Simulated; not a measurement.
AgI2 under changes of volume

One of the cells (38.907 Å³/atom); the others are scaled copies at fixed shape and fractional positions:

```xyz
3
Lattice="4.2857 0.0000 0.0000 0.0000 4.2857 0.0000 0.0000 0.0000 6.3548" Properties=species:S:1:pos:R:3 pbc="T T T"
I     0.0000    2.1429    1.4123
I     2.1429    0.0000    4.9425
Ag    0.0000    0.0000    3.1774
```

The cell comes from a database or a generator and needn't be the stable form of this composition.

| Item | Value |
| --- | --- |
| Program | unnamed code |
| Functional | PBE |
| Potentials or basis | built-in PAW |
| Cutoff | 420 eV (not typed: the program's choice for these potentials) |
| k mesh | 6 × 6 × 4 |
| Occupations | fermi-dirac, width 0.05 eV |
| Spin | no spin polarisation |

```csv
volume (Å³/atom),energy over the lowest point (meV/atom),pressure (GPa),largest force (eV/Å)
36.573,8.23,1.5,0.266
37.351,2.67,0.9,0.154
38.129,0.04,0.3,0.052
38.907,0.00,-0.2,0.039
39.685,2.22,-0.6,0.123
40.463,6.42,-1.0,0.198
41.241,?,?,?
```

Q: What does the run at 41.241 Å³/atom give?

A: Energy over the lowest point 12.36 meV/atom; pressure -1.3 GPa; largest force 0.267 eV/Å.

Worked out: A Birch-Murnaghan fit of order 3 (a polynomial in V^(-2/3)) to the other rows has its minimum at 38.53 Å³/atom with B0 = V·E''(V) = 25 GPa and B' = 5.5 at fixed shape and positions, which overstates the stiffness. It gives 12.36 meV/atom at 41.241 Å³/atom, against the run's 12.36, and -dE/dV = -1.4 GPa, against -1.3.

Energies are extrapolated to zero smearing.

Timing: 7 timed runs behind this (PBE single point; inputs of 3 atoms) took 4.1 to 6.7 s of wall time each (median 5.9 s), on 2 threads of Intel Xeon at 2.7 GHz. Launch command: `dft run input.yaml --threads 2 --pin off --max-ram 5120MiB --backend cpu --events-out ev --progress --plain --runs-dir out`. The hosts were shared, and the program was a development build.
